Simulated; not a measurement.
**ZnMe(OMe) (C2H6OZn): single points with varied inputs**

Aim: run ZnMe(OMe) (C2H6OZn) under a spread of inputs, and see what each costs and gives.

Method: the settings change from run to run; program: unnamed code, Gaussian basis.

## 1. The geometry

The structure was relaxed beforehand with PBE-D4/def2-SVP.

10 atoms, charge 0, spin multiplicity 1.

Atoms are counted from 1 here; the program's logs count them from 0.

Bond lengths: Zn1–C2 1.926 Å, Zn1–O6 1.791 Å, C2–H3 1.109 Å, C2–H4 1.109 Å, C2–H5 1.109 Å, O6–C7 1.398 Å, C7–H8 1.121 Å, C7–H9 1.121 Å, C7–H10 1.117 Å. Angles: C2–Zn1–O6 174.0°, Zn1–C2–H3 111.0°, Zn1–C2–H4 110.5°, Zn1–C2–H5 111.0°, H3–C2–H4 108.0°, H3–C2–H5 108.1°, H4–C2–H5 108.1°, Zn1–O6–C7 126.3°, O6–C7–H8 114.1°, O6–C7–H9 114.1°, O6–C7–H10 109.6°, H8–C7–H9 106.4°, H8–C7–H10 106.0°, H9–C7–H10 106.0°.

## 2. SPW92/cc-pVDZ

Options: unrestricted orbitals.

Input file in.yaml:

```yaml
crystal:
  periodic: [false, false, false]
  atoms:
    - {symbol: Zn, position_ang: [0.278664, -0.008152, 0.557807]}
    - {symbol: C, position_ang: [0.021895, -0.791482, 2.298701]}
    - {symbol: H, position_ang: [-1.057000, -0.877793, 2.539452]}
    - {symbol: H, position_ang: [0.498800, -0.165383, 3.080067]}
    - {symbol: H, position_ang: [0.468730, -1.805065, 2.348112]}
    - {symbol: O, position_ang: [0.671694, 0.802079, -0.989784]}
    - {symbol: C, position_ang: [-0.062686, 0.719714, -2.176861]}
    - {symbol: H, position_ang: [-1.112994, 1.103563, -2.093589]}
    - {symbol: H, position_ang: [-0.136330, -0.316316, -2.598676]}
    - {symbol: H, position_ang: [0.429236, 1.338835, -2.965230]}
basis:
  gaussian: {orbitals: cc-pVDZ}
magnetization: {spin_polarized: true, initial_magnetization: 0}
hamiltonian: {xc: {name: SPW92}}
output: {forces: true}
```

Run with:

```bash
$ dft run in.yaml --threads 4 --pin off --events-out ev --progress --plain --max-ram 3916MiB
```

The program printed, cut to the lines that bear on the results:

```text
Functional definition: SPW92
  name "SPW92"
  cite "Dirac, Proc. Camb. Phil. Soc. 26, 376 (1930) doi:10.1017/S0305004100016108"
  cite "Slater, Phys. Rev. 81, 385 (1951) doi:10.1103/PhysRev.81.385"
  cite "Perdew & Wang, Phys. Rev. B 45, 13244 (1992) doi:10.1103/PhysRevB.45.13244"
[...]
1335 factors; their error is unknown
[...]
mean field -52525.64788700 eV, -1930.2819566846 hartree, gradient 2.8e-5 eV, S^2 0.000000; 0 other end points of the search recorded, 0 dependent functions left out
[...]
reference -52525.64793187 eV, -1930.2819583332 hartree; 28, 28 occupied and 87, 87 virtual orbitals, 1335 factors
Total energy: -52525.64793187 eV, -1930.2819583332 hartree
Atom 0 at     0.278664    -0.008152     0.557807 Å, force     0.112361     0.123454    -0.132804 eV/Å
Atom 1 at     0.021895    -0.791482     2.298701 Å, force     0.079242     0.224884    -0.525136 eV/Å
Atom 2 at    -1.057000    -0.877793     2.539452 Å, force    -0.077366     0.026469    -0.050611 eV/Å
Atom 3 at     0.498800    -0.165383     3.080067 Å, force     0.043692     0.080329     0.011700 eV/Å
Atom 4 at     0.468730    -1.805065     2.348112 Å, force     0.041897    -0.052886    -0.063394 eV/Å
Atom 5 at     0.671694     0.802079    -0.989784 Å, force    -0.269511    -0.392674     0.598537 eV/Å
Atom 6 at    -0.062686     0.719714    -2.176861 Å, force    -0.068885    -0.041058     0.011339 eV/Å
Atom 7 at    -1.112994     1.103563    -2.093589 Å, force     0.028098     0.016798     0.059760 eV/Å
Atom 8 at    -0.136330    -0.316316    -2.598676 Å, force     0.044327    -0.014447     0.047635 eV/Å
Atom 9 at     0.429236     1.338835    -2.965230 Å, force     0.066145     0.029131     0.042974 eV/Å
Dipole moment:    -0.194021    -0.186618     0.157361 e Å
```

It took 1.8 s on 4 threads of Intel Xeon at 2.70GHz, shared host.

Largest force 0.765 eV/Å, dipole 1.50 D, ⟨S²⟩ 0.000.

## 3. wB97M-V/def2-mTZVP

in.yaml, as its differences from that of step 2:

```diff
@@ -14,5 +14,5 @@
 basis:
-  gaussian: {orbitals: cc-pVDZ}
-magnetization: {spin_polarized: true, initial_magnetization: 0}
-hamiltonian: {xc: {name: SPW92}}
+  gaussian: {orbitals: def2-mTZVP}
+hamiltonian: {xc: {name: wB97M-V}}
+scf: {omitted_lower_state_checks: [starts]}
 output: {forces: true}
```

Same command.

The program printed, cut to the lines that bear on the results:

```text
Functional definition: wB97M-V
  name "wB97M-V"
  cite "Mardirossian & Head-Gordon, J. Chem. Phys. 144, 214110 (2016) doi:10.1063/1.4952647"
  cite "Becke, J. Chem. Phys. 107, 8554 (1997) doi:10.1063/1.475007"
  cite "Vydrov & Van Voorhis, J. Chem. Phys. 133, 244103 (2010) doi:10.1063/1.3521275"
  # Of w^i u^j: cxij and so on, Table III.
[...]
  gx(w, u) = 1 - cx + cx01*u + cx10*w
  gss(w, u) = css00 + css04*u^4 + css10*w + css20*w^2 + css43*w^4*u^3
  gos(w, u) = cos00 + cos10*w + (cos20 + cos21*u)*w^2 + (cos60 + cos61*u)*w^6
[...]
      + integral(e_c_pw_mod_opposite_spin*gos(b97_w_opposite, b97_u_opposite)) + vv10(b, c)
[...]
1144 factors; integrals over basis functions are off by at most 1.1e-3 eV
295 factors; integrals over basis functions are off by at most 1.0e-5 eV
[...]
Atom 1 at     0.021895    -0.791482     2.298701 Å, force    -0.097544    -0.213391     0.435771 eV/Å
Atom 2 at    -1.057000    -0.877793     2.539452 Å, force     0.590288     0.024330    -0.083473 eV/Å
Atom 3 at     0.498800    -0.165383     3.080067 Å, force    -0.267276    -0.363770    -0.392527 eV/Å
Atom 4 at     0.468730    -1.805065     2.348112 Å, force    -0.254355     0.544728     0.015661 eV/Å
Atom 5 at     0.671694     0.802079    -0.989784 Å, force    -0.076060    -0.086090     0.100003 eV/Å
Atom 6 at    -0.062686     0.719714    -2.176861 Å, force    -0.456226     0.026585    -0.931814 eV/Å
Atom 7 at    -1.112994     1.103563    -2.093589 Å, force     0.637575    -0.214762     0.062819 eV/Å
Atom 8 at    -0.136330    -0.316316    -2.598676 Å, force     0.094994     0.567463     0.340290 eV/Å
Atom 9 at     0.429236     1.338835    -2.965230 Å, force    -0.247988    -0.347190     0.492785 eV/Å
Dipole moment:    -0.205458    -0.205090     0.188939 e Å
Checks for a lower state left out: starts
```

Wall time 6.5 s (4 threads of Intel Xeon at 2.70GHz, shared host).

Largest force 1.038 eV/Å, dipole 1.66 D.

## 4. PBE0-DH/def2-mTZVPP

Options: atoms shaken by 0.15 Å, a grid of angular degree 11.

Input file in.yaml:

```yaml
crystal:
  periodic: [false, false, false]
  atoms:
    - {symbol: Zn, position_ang: [0.225500, -0.134129, 0.600466]}
    - {symbol: C, position_ang: [0.091473, -0.872262, 2.261279]}
    - {symbol: H, position_ang: [-1.128096, -0.696088, 2.705131]}
    - {symbol: H, position_ang: [0.390239, -0.167854, 2.796918]}
    - {symbol: H, position_ang: [0.796988, -1.958180, 2.387178]}
    - {symbol: O, position_ang: [0.741193, 0.856953, -0.888187]}
    - {symbol: C, position_ang: [-0.108941, 0.536406, -2.320629]}
    - {symbol: H, position_ang: [-0.980800, 0.920780, -2.309486]}
    - {symbol: H, position_ang: [-0.150609, -0.233703, -2.602089]}
    - {symbol: H, position_ang: [0.140272, 1.611179, -2.997312]}
basis:
  gaussian: {orbitals: def2-mTZVPP, final_grid: {core_spheres: 5, valence_spheres: 4, degree: 11}}
hamiltonian: {xc: {name: PBE0-DH}}
scf: {omitted_lower_state_checks: [starts]}
output: {forces: true}
```

The command is unchanged.

The program printed, cut to the lines that bear on the results:

```text
Functional definition: PBE0-DH
  name "PBE0-DH"
  cite "Brémond & Adamo, J. Chem. Phys. 135, 024106 (2011) doi:10.1063/1.3604569"
  cite "Perdew, Burke & Ernzerhof, Phys. Rev. Lett. 77, 3865 (1996) doi:10.1103/PhysRevLett.77.3865"
[...]
1215 factors; integrals over basis functions are off by at most 1.2e-3 eV
[...]
mean field -52614.75620725 eV, -1933.5566270539 hartree, gradient 4.7e-6 eV, S^2 0.000000; 0 other end points of the search recorded, 0 dependent functions left out
8 core orbitals not correlated: weight in the atoms' cores, before any rotation towards them, 1.000 or more for the frozen orbitals, at most 0.000 for the correlated occupied ones
reference -52614.75622257 eV, -1933.5566276167 hartree; 20, 20 occupied and 97, 97 virtual orbitals, 1215 factors
second order -35.03901964 eV of doubles, -0.00000000 eV of singles
[...]
Atom 1 at     0.091473    -0.872262     2.261279 Å, force    -4.595566    -8.100222    -1.685254 eV/Å
Atom 2 at    -1.128096    -0.696088     2.705131 Å, force     3.417645    -1.926786    -1.538924 eV/Å
Atom 3 at     0.390239    -0.167854     2.796918 Å, force     3.933011     5.969382     5.194396 eV/Å
Atom 4 at     0.796988    -1.958180     2.387178 Å, force    -2.968578     3.438503     0.046703 eV/Å
Atom 5 at     0.741193     0.856953    -0.888187 Å, force    -2.843859    -1.956060    -3.016241 eV/Å
Atom 6 at    -0.108941     0.536406    -2.320629 Å, force     7.989046    23.179756     8.176798 eV/Å
Atom 7 at    -0.980800     0.920780    -2.309486 Å, force    -6.986355     1.929250     1.977481 eV/Å
Atom 8 at    -0.150609    -0.233703    -2.602089 Å, force     0.591596   -19.782247    -7.368114 eV/Å
Atom 9 at     0.140272     1.611179    -2.997312 Å, force     0.846424    -4.063931     1.230577 eV/Å
Dipole moment:    -0.374606    -0.223364     0.072238 e Å
Checks for a lower state left out: starts
```

Wall time 4.9 s (4 threads of Intel Xeon at 2.70GHz, shared host).

Largest force 25.845 eV/Å, dipole 2.12 D.

## 5. r2SCANh/6-31G*

Options: density fitting with def2-universal-jkfit, D3(BJ) dispersion, the search for lower states set to off.

Input file in.yaml:

```yaml
crystal:
  periodic: [false, false, false]
  atoms:
    - {symbol: Zn, position_ang: [0.278664, -0.008152, 0.557807]}
    - {symbol: C, position_ang: [0.021895, -0.791482, 2.298701]}
    - {symbol: H, position_ang: [-1.057000, -0.877793, 2.539452]}
    - {symbol: H, position_ang: [0.498800, -0.165383, 3.080067]}
    - {symbol: H, position_ang: [0.468730, -1.805065, 2.348112]}
    - {symbol: O, position_ang: [0.671694, 0.802079, -0.989784]}
    - {symbol: C, position_ang: [-0.062686, 0.719714, -2.176861]}
    - {symbol: H, position_ang: [-1.112994, 1.103563, -2.093589]}
    - {symbol: H, position_ang: [-0.136330, -0.316316, -2.598676]}
    - {symbol: H, position_ang: [0.429236, 1.338835, -2.965230]}
basis:
  gaussian: {orbitals: "6-31G*", fitting: {mean_field: def2-universal-jkfit}}
hamiltonian: {xc: {name: r2SCANh}, dispersion: d3bj}
scf: {lower_state_search: off}
```

Same command.

The program printed, cut to the lines that bear on the results:

```text
Warning: the engine holds no damping parameters fitted to this dispersion correction and functional, so the run takes those fitted to r2scanh beside the three-body term, which d3bj leaves out (hamiltonian.dispersion, under Limitations)
Functional definition: r2SCANh
  name "r2SCANh"
  cite "Bursch, Neugebauer, Ehlert & Grimme, J. Chem. Phys. 156, 134105 (2022) doi:10.1063/5.0086040"
  cite "Furness, Kaplan, Ning, Perdew & Sun, J. Phys. Chem. Lett. 11, 8208 (2020) doi:10.1021/acs.jpclett.0c02405"
  cite "Furness, Kaplan, Ning, Perdew & Sun, J. Phys. Chem. Lett. 11, 9248 (2020) doi:10.1021/acs.jpclett.0c03077"
  parent r2scan
[...]
599 factors; integrals over basis functions are off by at most 2.7e-1 eV
[...]
mean field -52626.36962814 eV, -1933.9834123996 hartree, gradient 1.7e-6 eV, S^2 0.000000; 0 other end points of the search recorded, 0 dependent functions left out
reference -52626.36964102 eV, -1933.9834128729 hartree; 28, 28 occupied and 65, 65 virtual orbitals, 599 factors
Total energy: -52626.41185429 eV, -1933.9849641819 hartree
Checks for a lower state left out: stability, starts, cluster_reference, orbital_swaps, neighbouring_geometries, increment
```

Run time: 1.4 s. Hardware: 4 threads of Intel Xeon at 2.70GHz, shared host.

## 6. The runs in one table

| level | charge | multiplicity | geometry | functions | energy (eV) | time |
| --- | --- | --- | --- | --- | --- | --- |
| SPW92/cc-pVDZ | 0 | 1 | relaxed | 115 | -52525.648 | 1.8 s |
| wB97M-V/def2-mTZVP | 0 | 1 | relaxed | 113 | -52635.312 | 6.5 s |
| PBE0-DH/def2-mTZVPP | 0 | 1 | shaken | 125 | -52619.136 | 4.9 s |
| r2SCANh/6-31G* | 0 | 1 | relaxed | 93 | -52626.412 | 1.4 s |

## 7. Outcome

| quantity | value |
| --- | --- |
| runs | 4 |
| quickest | r2SCANh/6-31G*, 1.4 s |
| slowest | wB97M-V/def2-mTZVP, 6.5 s |
| spread of total energies, same state and geometry | 109.7 eV |
| dipole, same state and geometry | 1.50 to 1.66 D |

Run time spans a factor of 5, from r2SCANh/6-31G* to wB97M-V/def2-mTZVP. The jobs differ in tasks and options as well as level. The totals spread over 110 eV; they can't be compared across methods or bases. At the PBE-D4/def2-SVP geometry and in the same state, runs without warnings or point charges leave forces up to 1.04 eV/Å (wB97M-V/def2-mTZVP), against 25.8 eV/Å where the atoms were moved.
